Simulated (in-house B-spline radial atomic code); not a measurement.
**Md⁸⁶⁺: binding energies from hole states**

How much more does a second hole in Md⁸⁶⁺ cost because of the first?

Method: Dirac-Hartree-Fock, average of configuration, Fermi nucleus, basis-set limit. Code: in-house B-spline radial atomic code version 1.

**1. The system**

```
element       : mendelevium (Z = 101)
charge        : +86
electrons     : 15
configuration : [Ne] 3s2 3p3
Hamiltonian   : Dirac-Coulomb
nucleus       : Fermi, rms radius 5.892 fm
```

Outer shells as boxes (Hund's rule):

[Ne] 3s2 3p3
```
[Ne] core
3s [↑↓]
3p [↑ ][↑ ][↑ ]
```

The boxes draw the filling by Hund's rule, which heavy ions in jj coupling don't follow; these runs average over all states of the configuration.

The run's settings:

```ini
Z = 101
electrons = 15.0
configuration = [Ne] 3s2 3p3
hamiltonian = dirac
method = hf
spin_polarised = False
nucleus = fermi
rms_radius = 5.892056891708521
mass_number = 258
atomic_mass = 258.098433634
speed_of_light = 137.035999084
```

From the earlier run of the reference: total energy -25323.102542 hartree. Levels, eight at most:

| orbital | occupation | energy (eV) | <r> (bohr) |
| --- | --- | --- | --- |
| 1s1/2 | 2 | -155396.2 | 0.01180 |
| 2s1/2 | 2 | -36959.7 | 0.04815 |
| 2p1/2 | 2 | -36100.1 | 0.03843 |
| 2p3/2 | 4 | -29804.8 | 0.04958 |
| 3s1/2 | 2 | -14726.9 | 0.1199 |
| 3p1/2 | 1 | -14423.8 | 0.1112 |
| 3p3/2 | 2 | -12713.0 | 0.1280 |

Single holes known from earlier runs (ΔSCF): 1s 155356.0 eV, 2p1/2 36071.6 eV, 3s 14726.1 eV, 3p 13282.5 eV.

**2. The 1s and 3p holes**

Settings: those of step 1 with these lines changed.

```diff
@@ -1,4 +1,4 @@
 Z = 101
-electrons = 15.0
-configuration = [Ne] 3s2 3p3
+electrons = 13.0
+configuration = 1s1 2s2 2p6 3s2 3p2
 hamiltonian = dirac
```

Main fields of the result record, rounded:

```text
{
  "status": "converged",
  "iterations": 7,
  "energy [hartree]": {"total": -19114.3753227, "kinetic": 26296.6849512, "nuclear": -46555.5501561, "coulomb": 1286.30544613, "exact_exchange": -141.815563933},
  "breit [hartree]": {"gaunt": 18.58437, "retardation": -2.128568, "frequency_dependence": -0.6800816},
  "qed [hartree]": {"self_energy": 31.74322, "uehling": -9.129683, "wichmann_kroll": 0.5331346},
  "recoil [hartree]": 0.0313476,
  "total_with_corrections [hartree]": -19075.42159,
  "orbitals [hartree, bohr; first row names the columns]": [
    ["name", "occ", "eps", "<r>"],
    ["1s1/2", 1.0, -5801.4067, 0.011782],
    ["2s1/2", 2.0, -1393.0649, 0.047693],
    ["2p1/2", 2.0, -1368.7129, 0.037872],
    ["2p3/2", 4.0, -1128.2899, 0.049024],
    ["3s1/2", 2.0, -559.22166, 0.11843],
    ["3p1/2", 0.66667, -550.44912, 0.10936],
    ["3p3/2", 1.3333, -484.76554, 0.12607]
  ],
  "sum_r [bohr^k]": {"-1": 461.1435, "1": 0.8568742, "2": 0.08746224},
  "energy_minus_base [hartree]": 6208.72722,
  "energy_minus_base_with_corrections [hartree]": 6170.57424
}
```

Wall time 0.18 s (1 thread, shared host).

energy_minus_base is the energy less that of the reference run.

**3. The 2p1/2 and 2p1/2 holes**

In configurations, a minus sign after the shell means j = l − 1/2 and a plus sign j = l + 1/2; the count of electrons follows.

Settings: those of step 2 with these lines changed.

```diff
@@ -2,3 +2,3 @@
 electrons = 13.0
-configuration = 1s1 2s2 2p6 3s2 3p2
+configuration = 1s2 2s2 2p+4 3s2 3p3
 hamiltonian = dirac
```

Results of the run:

```text
{
  "status": "converged",
  "iterations": 7,
  "energy [hartree]": {"total": -22647.2959103, "kinetic": 30944.2656516, "nuclear": -54717.162275, "coulomb": 1323.24554675, "exact_exchange": -197.64483357},
  "breit [hartree]": {"gaunt": 35.82397, "retardation": -3.161491, "frequency_dependence": -1.463422},
  "qed [hartree]": {"self_energy": 49.50039, "uehling": -14.50893, "wichmann_kroll": 0.8437473},
  "recoil [hartree]": 0.03796336,
  "total_with_corrections [hartree]": -22580.2236819,
  "orbitals [hartree, bohr; first row names the columns]": [
    ["name", "occ", "eps", "<r>"],
    ["1s1/2", 2.0, -5775.0299, 0.011783],
    ["2s1/2", 2.0, -1395.5076, 0.047756],
    ["2p3/2", 4.0, -1133.77, 0.048976],
    ["3s1/2", 2.0, -561.07134, 0.11822],
    ["3p1/2", 1.0, -550.63084, 0.10935],
    ["3p3/2", 2.0, -486.38342, 0.12571]
  ],
  "sum_r [bohr^k]": {"-1": 542.0689, "1": 0.912187, "2": 0.1006424},
  "energy_minus_base [hartree]": 2675.80663,
  "energy_minus_base_with_corrections [hartree]": 2665.77215
}
```

Run time: 0.15 s. Hardware: 1 thread, shared host.

**4. The 3p and 3p holes**

Settings: those of step 3 with these lines changed.

```diff
@@ -2,3 +2,3 @@
 electrons = 13.0
-configuration = 1s2 2s2 2p+4 3s2 3p3
+configuration = 1s2 2s2 2p6 3s2 3p1
 hamiltonian = dirac
```

Results of the run:

```text
{
  "status": "converged",
  "iterations": 7,
  "energy [hartree]": {"total": -24339.8087643, "kinetic": 33967.8469089, "nuclear": -59666.8591749, "coulomb": 1585.72773466, "exact_exchange": -226.524232897},
  "breit [hartree]": {"gaunt": 43.93823, "retardation": -3.721027, "frequency_dependence": -1.258923},
  "qed [hartree]": {"self_energy": 50.22828, "uehling": -14.83608, "wichmann_kroll": 0.8677567},
  "recoil [hartree]": 0.03573652,
  "total_with_corrections [hartree]": -24264.554793,
  "orbitals [hartree, bohr; first row names the columns]": [
    ["name", "occ", "eps", "<r>"],
    ["1s1/2", 2.0, -5733.4139, 0.011801],
    ["2s1/2", 2.0, -1377.1853, 0.048074],
    ["2p1/2", 2.0, -1346.1957, 0.038367],
    ["2p3/2", 4.0, -1113.9561, 0.049473],
    ["3s1/2", 2.0, -554.45568, 0.11927],
    ["3p1/2", 0.33333, -544.733, 0.11045],
    ["3p3/2", 0.66667, -481.05321, 0.12701]
  ],
  "sum_r [bohr^k]": {"-1": 591.0805, "1": 0.7543965, "2": 0.07177405},
  "energy_minus_base [hartree]": 983.293778,
  "energy_minus_base_with_corrections [hartree]": 981.441037
}
```

Run time: 0.16 s. Hardware: 1 thread, shared host.

**5. The 3s and 3s holes**

Settings: those of step 4 with these lines changed.

```diff
@@ -2,3 +2,3 @@
 electrons = 13.0
-configuration = 1s2 2s2 2p6 3s2 3p1
+configuration = 1s2 2s2 2p6 3p3
 hamiltonian = dirac
```

Results of the run:

```text
{
  "status": "converged",
  "iterations": 7,
  "energy [hartree]": {"total": -24233.2898566, "kinetic": 33587.885058, "nuclear": -59181.0753322, "coulomb": 1581.08895431, "exact_exchange": -221.188536774},
  "breit [hartree]": {"gaunt": 44.2228, "retardation": -3.818014, "frequency_dependence": -1.385065},
  "qed [hartree]": {"self_energy": 48.70985, "uehling": -14.32214, "wichmann_kroll": 0.8406964},
  "recoil [hartree]": 0.03417561,
  "total_with_corrections [hartree]": -24159.0075607,
  "orbitals [hartree, bohr; first row names the columns]": [
    ["name", "occ", "eps", "<r>"],
    ["1s1/2", 2.0, -5733.3281, 0.011802],
    ["2s1/2", 2.0, -1376.5771, 0.048123],
    ["2p1/2", 2.0, -1346.4292, 0.038363],
    ["2p3/2", 4.0, -1114.1261, 0.049472],
    ["3p1/2", 1.0, -544.01133, 0.11042],
    ["3p3/2", 2.0, -480.10237, 0.1271]
  ],
  "sum_r [bohr^k]": {"-1": 586.2582, "1": 0.75908, "2": 0.07357314},
  "energy_minus_base [hartree]": 1089.81269,
  "energy_minus_base_with_corrections [hartree]": 1086.98827
}
```

It took 0.16 s on 1 thread, shared host.

**6. The 1s and 1s holes**

Settings: those of step 5 with these lines changed.

```diff
@@ -2,3 +2,3 @@
 electrons = 13.0
-configuration = 1s2 2s2 2p6 3p3
+configuration = 2s2 2p6 3s2 3p3
 hamiltonian = dirac
```

Results of the run:

```text
{
  "status": "converged",
  "iterations": 7,
  "energy [hartree]": {"total": -13825.2481679, "kinetic": 18511.7452788, "nuclear": -33329.2328378, "coulomb": 1132.47587455, "exact_exchange": -140.236483499},
  "breit [hartree]": {"gaunt": 8.810742, "retardation": -0.3362047, "frequency_dependence": -0.006279111},
  "qed [hartree]": {"self_energy": 12.96172, "uehling": -3.319383, "wichmann_kroll": 0.1929547},
  "recoil [hartree]": 0.02774585,
  "total_with_corrections [hartree]": -13806.916876,
  "orbitals [hartree, bohr; first row names the columns]": [
    ["name", "occ", "eps", "<r>"],
    ["2s1/2", 2.0, -1408.9944, 0.047353],
    ["2p1/2", 2.0, -1391.5198, 0.037386],
    ["2p3/2", 4.0, -1142.7069, 0.048582],
    ["3s1/2", 2.0, -563.99421, 0.11761],
    ["3p1/2", 1.0, -556.21041, 0.10828],
    ["3p3/2", 2.0, -488.47698, 0.12515]
  ],
  "sum_r [bohr^k]": {"-1": 330.0652, "1": 0.957617, "2": 0.1026431},
  "energy_minus_base [hartree]": 11497.8544,
  "energy_minus_base_with_corrections [hartree]": 11439.079
}
```

Run time: 0.16 s. Hardware: 1 thread, shared host.

**7. Results**

| two holes | ΔSCF (eV) | less the two single holes (eV) |
| --- | --- | --- |
| 1s and 3p | 168948.1 | 309.65 |
| 2p1/2 and 2p1/2 | 72812.4 | 669.16 |
| 3p and 3p | 26756.8 | 191.88 |
| 3s and 3s | 29655.3 | 203.21 |
| 1s and 1s | 312872.6 | 2160.61 |

What this shows: Two holes cost more than the sum of each, because the second electron leaves a more charged ion. The excess runs from 191.9 eV (3p and 3p) to 2160.6 eV (1s and 1s); it tends to be largest where both holes are compact. Two partly filled shells share a symmetry and can mix in the average, which may lower the energy, in these hole states: 2p1/2. Values are for the free ion, measured from the vacuum level.
